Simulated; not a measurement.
# C2H8BNO2: a few steps of dynamics

Aim: follow C2H8BNO2 for 20 steps with a Nosé-Hoover thermostat (300 K) and see how far bonds stretch and how energy moves between motion and potential.

The runs use an electronic-structure code, Gaussian basis; PBE/def2-SVP with D3(BJ) dispersion.

## Step 1: Structure used throughout

An earlier PBE0-D4 in a triple-zeta def2 set relaxation fixed the geometry.

SMILES `CN(C)B(O)O`, 14 atoms, charge 0, spin multiplicity 1.

Atoms are counted from 1 here; the program's logs count them from 0.

Bond lengths: C1–N2 1.436 Å, C1–H7 1.092 Å, C1–H8 1.098 Å, C1–H9 1.098 Å, N2–C3 1.442 Å, N2–B4 1.415 Å, C3–H10 1.088 Å, C3–H11 1.098 Å, C3–H12 1.098 Å, B4–O5 1.375 Å, B4–O6 1.379 Å, O5–H13 0.959 Å, O6–H14 0.957 Å. Angles: N2–C1–H7 112.0°, N2–C1–H8 111.5°, N2–C1–H9 111.4°, H7–C1–H8 107.2°, H7–C1–H9 107.1°, H8–C1–H9 107.4°, C1–N2–C3 113.4°, C1–N2–B4 124.9°, C3–N2–B4 121.7°, N2–C3–H10 110.0°, N2–C3–H11 111.1°, N2–C3–H12 111.1°, H10–C3–H11 108.5°, H10–C3–H12 108.5°, H11–C3–H12 107.5°, N2–B4–O5 118.7°, N2–B4–O6 124.6°, O5–B4–O6 116.7° and more.

As a file:

```xyz
14

C    -0.8037   -0.9892    0.8424
N     0.0950   -0.1560    0.0949
C     1.4676   -0.5936    0.1591
B    -0.2871    0.9872   -0.6457
O     0.6829    1.6941   -1.3163
O    -1.5798    1.4573   -0.7493
H    -1.8349   -0.6361    0.7811
H    -0.7928   -2.0237    0.4740
H    -0.5338   -1.0168    1.9064
H     2.0991    0.0741   -0.4227
H     1.8312   -0.6029    1.1949
H     1.5772   -1.6112   -0.2382
H     0.3000    2.4424   -1.7778
H    -2.2336    0.9454   -0.2740
```

## Step 2: Dynamics

The input, in.yaml:

```yaml
crystal:
  periodic: [false, false, false]
  atoms:
    - {symbol: C, position_ang: [-0.803744, -0.989228, 0.842392]}
    - {symbol: N, position_ang: [0.094987, -0.156040, 0.094878]}
    - {symbol: C, position_ang: [1.467613, -0.593646, 0.159093]}
    - {symbol: B, position_ang: [-0.287070, 0.987248, -0.645677]}
    - {symbol: O, position_ang: [0.682895, 1.694085, -1.316270]}
    - {symbol: O, position_ang: [-1.579808, 1.457266, -0.749326]}
    - {symbol: H, position_ang: [-1.834920, -0.636060, 0.781050]}
    - {symbol: H, position_ang: [-0.792837, -2.023696, 0.473963]}
    - {symbol: H, position_ang: [-0.533783, -1.016823, 1.906450]}
    - {symbol: H, position_ang: [2.099088, 0.074100, -0.422702]}
    - {symbol: H, position_ang: [1.831209, -0.602945, 1.194886]}
    - {symbol: H, position_ang: [1.577176, -1.611180, -0.238243]}
    - {symbol: H, position_ang: [0.299972, 2.442400, -1.777832]}
    - {symbol: H, position_ang: [-2.233579, 0.945419, -0.273960]}
basis:
  gaussian: {orbitals: def2-SVP}
hamiltonian: {xc: {name: PBE}, dispersion: d3bj}
md: {timestep: 2 fs, n_steps: 20, ensemble: nvt_nose_hoover, temperature: 300, initial_velocities: maxwell_boltzmann, seed: 157}
```

Launch:

```sh
$ dft run in.yaml --threads 4 --pin off --events-out ev --progress --plain --max-ram 11315MiB
```

Output:

```text
Functional definition: PBE
  name "PBE"
  cite "Perdew, Burke & Ernzerhof, Phys. Rev. Lett. 77, 3865 (1996) doi:10.1103/PhysRevLett.77.3865"
  parent pbe
  parameter kappa = 0.804
  parameter beta = 0.06672455060314922
  exchange = pbe_x(kappa = kappa, mu = beta*pi^2/3)
  correlation = pbe_c(beta = beta)
1392 factors; their error is unknown
mean field evaluation 1: about -8436.6808 eV, gradient 8.6e1 eV
mean field evaluation 2: about -8411.5615 eV, gradient 1.4e2 eV
mean field evaluation 4: about -8451.8606 eV, gradient 7.6e0 eV
mean field evaluation 8: about -8451.9642 eV, gradient 1.5e-1 eV
mean field evaluation 16: about -8451.9084 eV, gradient 9.2e-4 eV
mean field -8451.90842225 eV, -310.6019056085 hartree, gradient 2.4e-5 eV, S^2 0.000000; 0 other end points of the search recorded, 0 dependent functions left out
the calculation of the forces begins
reference -8451.90845585 eV, -310.6019068431 hartree; 24, 24 occupied and 100, 100 virtual orbitals, 1392 factors
md step     0: t =     0.00 fs  T =   300.0 K  F+E_penalty+E_count = -8452.17938744 eV  E_kin = 0.465336 eV  conserved = -8451.71405145 eV  (30 SCF iters)
these checks for a lower state are left out or cut short: starts, cluster_reference, orbital_swaps, neighbouring_geometries, increment
1392 factors; their error is unknown
mean field -8451.72550517 eV, -310.5951835298 hartree, gradient 2.1e-5 eV, S^2 0.000000; 0 other end points of the search recorded, 0 dependent functions left out
the calculation of the forces begins
reference -8451.72553914 eV, -310.5951847779 hartree; 24, 24 occupied and 100, 100 virtual orbitals, 1392 factors
md step     1: t =     2.00 fs  T =   226.1 K  F+E_penalty+E_count = -8451.99644780 eV  E_kin = 0.350773 eV  conserved = -8451.64568326 eV  (29 SCF iters, 3 dispersion substeps)
these checks for a lower state are left out or cut short: starts, cluster_reference, orbital_swaps, neighbouring_geometries, increment
1392 factors; their error is unknown
mean field evaluation 32: about -8451.6699 eV, gradient 2.0e-3 eV
mean field -8451.66991936 eV, -310.5931407888 hartree, gradient 2.4e-5 eV, S^2 0.000000; 0 other end points of the search recorded, 0 dependent functions left out
the calculation of the forces begins
reference -8451.66995336 eV, -310.5931420383 hartree; 24, 24 occupied and 100, 100 virtual orbitals, 1392 factors
md step     2: t =     4.00 fs  T =   183.7 K  F+E_penalty+E_count = -8451.94097096 eV  E_kin = 0.284881 eV  conserved = -8451.65616314 eV  (31 SCF iters, 3 dispersion substeps)
these checks for a lower state are left out or cut short: starts, cluster_reference, orbital_swaps, neighbouring_geometries, increment
1392 factors; their error is unknown
mean field -8451.66689823 eV, -310.5930297645 hartree, gradient 2.4e-5 eV, S^2 0.000000; 0 other end points of the search recorded, 0 dependent functions left out
the calculation of the forces begins
reference -8451.66693193 eV, -310.5930310027 hartree; 24, 24 occupied and 100, 100 virtual orbitals, 1392 factors
md step     3: t =     6.00 fs  T =   181.2 K  F+E_penalty+E_count = -8451.93892941 eV  E_kin = 0.281011 eV  conserved = -8451.65813615 eV  (31 SCF iters, 3 dispersion substeps)
these checks for a lower state are left out or cut short: starts, cluster_reference, orbital_swaps, neighbouring_geometries, increment
1392 factors; their error is unknown
mean field -8451.65571916 eV, -310.5926189410 hartree, gradient 2.4e-5 eV, S^2 0.000000; 0 other end points of the search recorded, 0 dependent functions left out
the calculation of the forces begins
reference -8451.65575265 eV, -310.5926201720 hartree; 24, 24 occupied and 100, 100 virtual orbitals, 1392 factors
md step     4: t =     8.00 fs  T =   164.8 K  F+E_penalty+E_count = -8451.92860953 eV  E_kin = 0.255633 eV  conserved = -8451.67341530 eV  (30 SCF iters, 3 dispersion substeps)
these checks for a lower state are left out or cut short: starts, cluster_reference, orbital_swaps, neighbouring_geometries, increment
1392 factors; their error is unknown
mean field -8451.68894991 eV, -310.5938401487 hartree, gradient 2.2e-5 eV, S^2 0.000000; 0 other end points of the search recorded, 0 dependent functions left out
the calculation of the forces begins
reference -8451.68898369 eV, -310.5938413901 hartree; 24, 24 occupied and 100, 100 virtual orbitals, 1392 factors
md step     5: t =    10.00 fs  T =   187.7 K  F+E_penalty+E_count = -8451.96166897 eV  E_kin = 0.291213 eV  conserved = -8451.67121899 eV  (30 SCF iters, 3 dispersion substeps)
these checks for a lower state are left out or cut short: starts, cluster_reference, orbital_swaps, neighbouring_geometries, increment
1392 factors; their error is unknown
mean field -8451.74887757 eV, -310.5960424497 hartree, gradient 2.2e-5 eV, S^2 0.000000; 0 other end points of the search recorded, 0 dependent functions left out
the calculation of the forces begins
reference -8451.74891151 eV, -310.5960436970 hartree; 24, 24 occupied and 100, 100 virtual orbitals, 1392 factors
md step     6: t =    12.00 fs  T =   219.5 K  F+E_penalty+E_count = -8452.02052593 eV  E_kin = 0.340533 eV  conserved = -8451.68122444 eV  (29 SCF iters, 3 dispersion substeps)
these checks for a lower state are left out or cut short: starts, cluster_reference, orbital_swaps, neighbouring_geometries, increment
1392 factors; their error is unknown
mean field evaluation 64: about -8451.6649 eV, gradient 6.1e-2 eV
mean field -8451.60465966 eV, -310.5907425392 hartree, gradient 2.2e-5 eV, S^2 0.000000; 0 other end points of the search recorded, 0 dependent functions left out
the calculation of the forces begins
reference -8451.60469356 eV, -310.5907437850 hartree; 24, 24 occupied and 100, 100 virtual orbitals, 1392 factors
md step     7: t =    14.00 fs  T =   149.9 K  F+E_penalty+E_count = -8451.87511626 eV  E_kin = 0.232480 eV  conserved = -8451.64436021 eV  (31 SCF iters, 3 dispersion substeps)
these checks for a lower state are left out or cut short: starts, cluster_reference, orbital_swaps, neighbouring_geometries, increment
1392 factors; their error is unknown
mean field -8451.70080655 eV, -310.5942758721 hartree, gradient 2.2e-5 eV, S^2 0.000000; 0 other end points of the search recorded, 0 dependent functions left out
the calculation of the forces begins
reference -8451.70084047 eV, -310.5942771188 hartree; 24, 24 occupied and 100, 100 virtual orbitals, 1392 factors
md step     8: t =    16.00 fs  T =   176.9 K  F+E_penalty+E_count = -8451.97005315 eV  E_kin = 0.274469 eV  conserved = -8451.69784282 eV  (31 SCF iters, 3 dispersion substeps)
these checks for a lower state are left out or cut short: starts, cluster_reference, orbital_swaps, neighbouring_geometries, increment
1392 factors; their error is unknown
mean field -8451.58405678 eV, -310.5899853971 hartree, gradient 2.3e-5 eV, S^2 0.000000; 0 other end points of the search recorded, 0 dependent functions left out
the calculation of the forces begins
reference -8451.58409101 eV, -310.5899866551 hartree; 24, 24 occupied and 100, 100 virtual orbitals, 1392 factors
md step     9: t =    18.00 fs  T =   125.3 K  F+E_penalty+E_count = -8451.85297997 eV  E_kin = 0.194423 eV  conserved = -8451.66138960 eV  (30 SCF iters, 3 dispersion substeps)
these checks for a lower state are left out or cut short: starts, cluster_reference, orbital_swaps, neighbouring_geometries, increment
1392 factors; their error is unknown
mean field -8451.59811807 eV, -310.5905021402 hartree, gradient 2.2e-5 eV, S^2 0.000000; 0 other end points of the search recorded, 0 dependent functions left out
the calculation of the forces begins
reference -8451.59815244 eV, -310.5905034034 hartree; 24, 24 occupied and 100, 100 virtual orbitals, 1392 factors
md step    10: t =    20.00 fs  T =   128.9 K  F+E_penalty+E_count = -8451.86718622 eV  E_kin = 0.199878 eV  conserved = -8451.67071734 eV  (30 SCF iters, 3 dispersion substeps)
these checks for a lower state are left out or cut short: starts, cluster_reference, orbital_swaps, neighbouring_geometries, increment
1392 factors; their error is unknown
mean field evaluation 96: about -8451.6006 eV, gradient 2.4e-5 eV
mean field -8451.60059946 eV, -310.5905933295 hartree, gradient 2.4e-5 eV, S^2 0.000000; 0 other end points of the search recorded, 0 dependent functions left out
the calculation of the forces begins
reference -8451.60063393 eV, -310.5905945963 hartree; 24, 24 occupied and 100, 100 virtual orbitals, 1392 factors
md step    11: t =    22.00 fs  T =   134.9 K  F+E_penalty+E_count = -8451.86949296 eV  E_kin = 0.209206 eV  conserved = -8451.66439024 eV  (31 SCF iters, 3 dispersion substeps)
these checks for a lower state are left out or cut short: starts, cluster_reference, orbital_swaps, neighbouring_geometries, increment
1392 factors; their error is unknown
mean field -8451.59248832 eV, -310.5902952507 hartree, gradient 2.4e-5 eV, S^2 0.000000; 0 other end points of the search recorded, 0 dependent functions left out
the calculation of the forces begins
reference -8451.59252297 eV, -310.5902965238 hartree; 24, 24 occupied and 100, 100 virtual orbitals, 1392 factors
md step    12: t =    24.00 fs  T =   114.8 K  F+E_penalty+E_count = -8451.86039051 eV  E_kin = 0.177996 eV  conserved = -8451.68724211 eV  (31 SCF iters, 3 dispersion substeps)
these checks for a lower state are left out or cut short: starts, cluster_reference, orbital_swaps, neighbouring_geometries, increment
1392 factors; their error is unknown
mean field -8451.53821587 eV, -310.5883007747 hartree, gradient 2.5e-5 eV, S^2 0.000000; 0 other end points of the search recorded, 0 dependent functions left out
the calculation of the forces begins
reference -8451.53825074 eV, -310.5883020565 hartree; 24, 24 occupied and 100, 100 virtual orbitals, 1392 factors
md step    13: t =    26.00 fs  T =   102.4 K  F+E_penalty+E_count = -8451.80544392 eV  E_kin = 0.158887 eV  conserved = -8451.65213861 eV  (31 SCF iters, 3 dispersion substeps)
these checks for a lower state are left out or cut short: starts, cluster_reference, orbital_swaps, neighbouring_geometries, increment
1392 factors; their error is unknown
mean field -8451.63948067 eV, -310.5920221875 hartree, gradient 2.6e-5 eV, S^2 0.000000; 0 other end points of the search recorded, 0 dependent functions left out
the calculation of the forces begins
reference -8451.63951532 eV, -310.5920234611 hartree; 24, 24 occupied and 100, 100 virtual orbitals, 1392 factors
md step    14: t =    28.00 fs  T =   143.7 K  F+E_penalty+E_count = -8451.90751771 eV  E_kin = 0.222863 eV  conserved = -8451.69117423 eV  (30 SCF iters, 3 dispersion substeps)
these checks for a lower state are left out or cut short: starts, cluster_reference, orbital_swaps, neighbouring_geometries, increment
1392 factors; their error is unknown
mean field -8451.55232863 eV, -310.5888194093 hartree, gradient 2.5e-5 eV, S^2 0.000000; 0 other end points of the search recorded, 0 dependent functions left out
the calculation of the forces begins
reference -8451.55236289 eV, -310.5888206682 hartree; 24, 24 occupied and 100, 100 virtual orbitals, 1392 factors
md step    15: t =    30.00 fs  T =   126.3 K  F+E_penalty+E_count = -8451.82210091 eV  E_kin = 0.195981 eV  conserved = -8451.63375910 eV  (31 SCF iters, 3 dispersion substeps)
these checks for a lower state are left out or cut short: starts, cluster_reference, orbital_swaps, neighbouring_geometries, increment
1392 factors; their error is unknown
mean field evaluation 128: about -8451.7507 eV, gradient 2.8e-1 eV
mean field -8451.75091952 eV, -310.5961174900 hartree, gradient 2.3e-5 eV, S^2 0.000000; 0 other end points of the search recorded, 0 dependent functions left out
the calculation of the forces begins
reference -8451.75095364 eV, -310.5961187436 hartree; 24, 24 occupied and 100, 100 virtual orbitals, 1392 factors
md step    16: t =    32.00 fs  T =   207.9 K  F+E_penalty+E_count = -8452.02123189 eV  E_kin = 0.322519 eV  conserved = -8451.70786491 eV  (31 SCF iters, 3 dispersion substeps)
these checks for a lower state are left out or cut short: starts, cluster_reference, orbital_swaps, neighbouring_geometries, increment
1392 factors; their error is unknown
mean field -8451.64240879 eV, -310.5921297940 hartree, gradient 2.3e-5 eV, S^2 0.000000; 0 other end points of the search recorded, 0 dependent functions left out
the calculation of the forces begins
reference -8451.64244297 eV, -310.5921310503 hartree; 24, 24 occupied and 100, 100 virtual orbitals, 1392 factors
md step    17: t =    34.00 fs  T =   177.8 K  F+E_penalty+E_count = -8451.91227422 eV  E_kin = 0.275824 eV  conserved = -8451.64743442 eV  (31 SCF iters, 3 dispersion substeps)
these checks for a lower state are left out or cut short: starts, cluster_reference, orbital_swaps, neighbouring_geometries, increment
1392 factors; their error is unknown
mean field -8451.71627087 eV, -310.5948441754 hartree, gradient 2.3e-5 eV, S^2 0.000000; 0 other end points of the search recorded, 0 dependent functions left out
the calculation of the forces begins
reference -8451.71630489 eV, -310.5948454258 hartree; 24, 24 occupied and 100, 100 virtual orbitals, 1392 factors
md step    18: t =    36.00 fs  T =   207.2 K  F+E_penalty+E_count = -8451.98563153 eV  E_kin = 0.321398 eV  conserved = -8451.67715015 eV  (31 SCF iters, 3 dispersion substeps)
these checks for a lower state are left out or cut short: starts, cluster_reference, orbital_swaps, neighbouring_geometries, increment
1392 factors; their error is unknown
mean field -8451.65720694 eV, -310.5926736161 hartree, gradient 2.3e-5 eV, S^2 0.000000; 0 other end points of the search recorded, 0 dependent functions left out
the calculation of the forces begins
reference -8451.65724065 eV, -310.5926748547 hartree; 24, 24 occupied and 100, 100 virtual orbitals, 1392 factors
1392 factors; their error is unknown
mean field evaluation 160: about -8451.7086 eV, gradient 2.4e0 eV
mean field -8451.65720694 eV, -310.5926736161 hartree, gradient 2.7e-5 eV, S^2 0.000000; 1 other end points of the search recorded, 0 dependent functions left out
the calculation of the forces begins
reference -8451.65724065 eV, -310.5926748547 hartree; 24, 24 occupied and 100, 100 virtual orbitals, 1392 factors
md step    19: t =    38.00 fs  T =   186.5 K  F+E_penalty+E_count = -8451.92705577 eV  E_kin = 0.289328 eV  conserved = -8451.65270943 eV  (30 SCF iters, 3 dispersion substeps)
these checks for a lower state are left out or cut short: starts, cluster_reference, orbital_swaps, neighbouring_geometries, increment
1392 factors; their error is unknown
mean field -8451.69123471 eV, -310.5939241136 hartree, gradient 2.3e-5 eV, S^2 0.000000; 0 other end points of the search recorded, 0 dependent functions left out
the calculation of the forces begins
reference -8451.69126814 eV, -310.5939253419 hartree; 24, 24 occupied and 100, 100 virtual orbitals, 1392 factors
1392 factors; their error is unknown
mean field evaluation 192: about -8451.6912 eV, gradient 4.5e-2 eV
mean field -8451.69123471 eV, -310.5939241136 hartree, gradient 2.6e-5 eV, S^2 0.000000; 1 other end points of the search recorded, 0 dependent functions left out
the calculation of the forces begins
reference -8451.69126814 eV, -310.5939253419 hartree; 24, 24 occupied and 100, 100 virtual orbitals, 1392 factors
md step    20: t =    40.00 fs  T =   195.0 K  F+E_penalty+E_count = -8451.96190108 eV  E_kin = 0.302445 eV  conserved = -8451.67653736 eV  (29 SCF iters, 3 dispersion substeps)
Total energy: -8451.96193450 eV, -310.6038721474 hartree
Atom 0 at    -0.792216    -0.943145     0.906648 Å, force     0.909265    -2.302613     0.565324 eV/Å
Atom 1 at     0.107140    -0.162601     0.157524 Å, force    -0.534196     1.873758    -0.872280 eV/Å
Atom 2 at     1.449583    -0.601156     0.040713 Å, force     0.699408    -0.183709     1.245078 eV/Å
Atom 3 at    -0.291558     1.005932    -0.623598 Å, force    -0.147192    -0.954486     0.522589 eV/Å
Atom 4 at     0.717223     1.718294    -1.223545 Å, force    -0.069538     0.487452    -0.289604 eV/Å
Atom 5 at    -1.605086     1.403132    -0.844176 Å, force     0.634272     0.427693    -0.099786 eV/Å
Atom 6 at    -1.716437    -0.460074     0.965622 Å, force    -2.241448     1.218090     0.219809 eV/Å
Atom 7 at    -1.034290    -1.942549     0.410076 Å, force     0.345403     0.322588     0.428972 eV/Å
Atom 8 at    -0.511507    -1.155957     2.000456 Å, force     0.148995     0.173753    -0.939392 eV/Å
Atom 9 at     1.977312     0.053598    -0.654288 Å, force     0.452350     0.217382    -0.045980 eV/Å
Atom 10 at     1.959648    -0.650941     1.054057 Å, force    -0.024502     0.221968    -0.533124 eV/Å
Atom 11 at     1.490917    -1.615354    -0.341143 Å, force     0.107640    -1.033731    -0.465520 eV/Å
Atom 12 at     0.320049     2.438492    -1.747959 Å, force     0.116590    -0.046600     0.005256 eV/Å
Atom 13 at    -2.260291     0.810159    -0.471853 Å, force    -0.397048    -0.421544     0.258658 eV/Å
Dipole moment:    -0.262345    -0.130692     0.045603 e Å
```

Wall time 24 s (4 threads of Arm Neoverse V2, shared host).

## Step 3: Frames and traces

Step by step, with energies from the first frame:

| time (fs) | T (K) | potential (meV) | conserved (meV) | C1–H7 (Å) |
| --- | --- | --- | --- | --- |
| 0.0 | 300 | 0.0 | 0.00 | 1.092 |
| 2.0 | 226 | 182.9 | 68.37 | 1.175 |
| 4.0 | 184 | 238.4 | 57.89 | 1.186 |
| 6.0 | 181 | 240.5 | 55.92 | 1.117 |
| 8.0 | 165 | 250.8 | 40.64 | 1.036 |
| 10.0 | 188 | 217.7 | 42.83 | 1.072 |
| 12.0 | 220 | 158.9 | 32.83 | 1.159 |
| 14.0 | 150 | 304.3 | 69.69 | 1.192 |
| 16.0 | 177 | 209.3 | 16.21 | 1.145 |
| 18.0 | 125 | 326.4 | 52.66 | 1.062 |
| 20.0 | 129 | 312.2 | 43.33 | 1.055 |
| 22.0 | 135 | 309.9 | 49.66 | 1.135 |
| 24.0 | 115 | 319.0 | 26.81 | 1.188 |
| 26.0 | 102 | 373.9 | 61.91 | 1.161 |
| 28.0 | 144 | 271.9 | 22.88 | 1.078 |
| 30.0 | 126 | 357.3 | 80.29 | 1.042 |
| 32.0 | 208 | 158.2 | 6.19 | 1.114 |
| 34.0 | 178 | 267.1 | 66.62 | 1.178 |
| 36.0 | 207 | 193.8 | 36.90 | 1.167 |
| 38.0 | 187 | 252.3 | 61.34 | 1.094 |
| 40.0 | 195 | 217.5 | 37.51 | 1.045 |

Positions (Å) and forces (eV/Å) at 40.0 fs:

```xyz
14

C    -0.792   -0.943    0.907    0.909   -2.303    0.565
N     0.107   -0.163    0.158   -0.534    1.874   -0.872
C     1.450   -0.601    0.041    0.699   -0.184    1.245
B    -0.292    1.006   -0.624   -0.147   -0.954    0.523
O     0.717    1.718   -1.224   -0.070    0.487   -0.290
O    -1.605    1.403   -0.844    0.634    0.428   -0.100
H    -1.716   -0.460    0.966   -2.241    1.218    0.220
H    -1.034   -1.943    0.410    0.345    0.323    0.429
H    -0.512   -1.156    2.000    0.149    0.174   -0.939
H     1.977    0.054   -0.654    0.452    0.217   -0.046
H     1.960   -0.651    1.054   -0.025    0.222   -0.533
H     1.491   -1.615   -0.341    0.108   -1.034   -0.466
H     0.320    2.438   -1.748    0.117   -0.047    0.005
H    -2.260    0.810   -0.472   -0.397   -0.422    0.259
```

## Step 4: What came out

| quantity | value |
| --- | --- |
| length | 20 steps of 2.0 fs |
| temperature, first and last frame | 300, 195 K |
| temperature, second half | mean 157 K, from 102 to 208 K |
| swing of the potential | 374 meV |
| largest change of the conserved energy | 80.29 meV |
| range of C1–H7 | 1.036 to 1.192 Å |

What this shows: From 300 K at the start the temperature swings between 102 and 300 K: with 14 atoms it has no steady value yet; energy flows between kinetic and potential parts, and any thermostat adds or takes heat. The conserved energy moves by 80.29 meV, 21.5 % of the potential's swing: the step is long for the fastest motion. C1–H7 swings most, by 0.16 Å; no bond breaks. A run of 40 fs gives no averages.
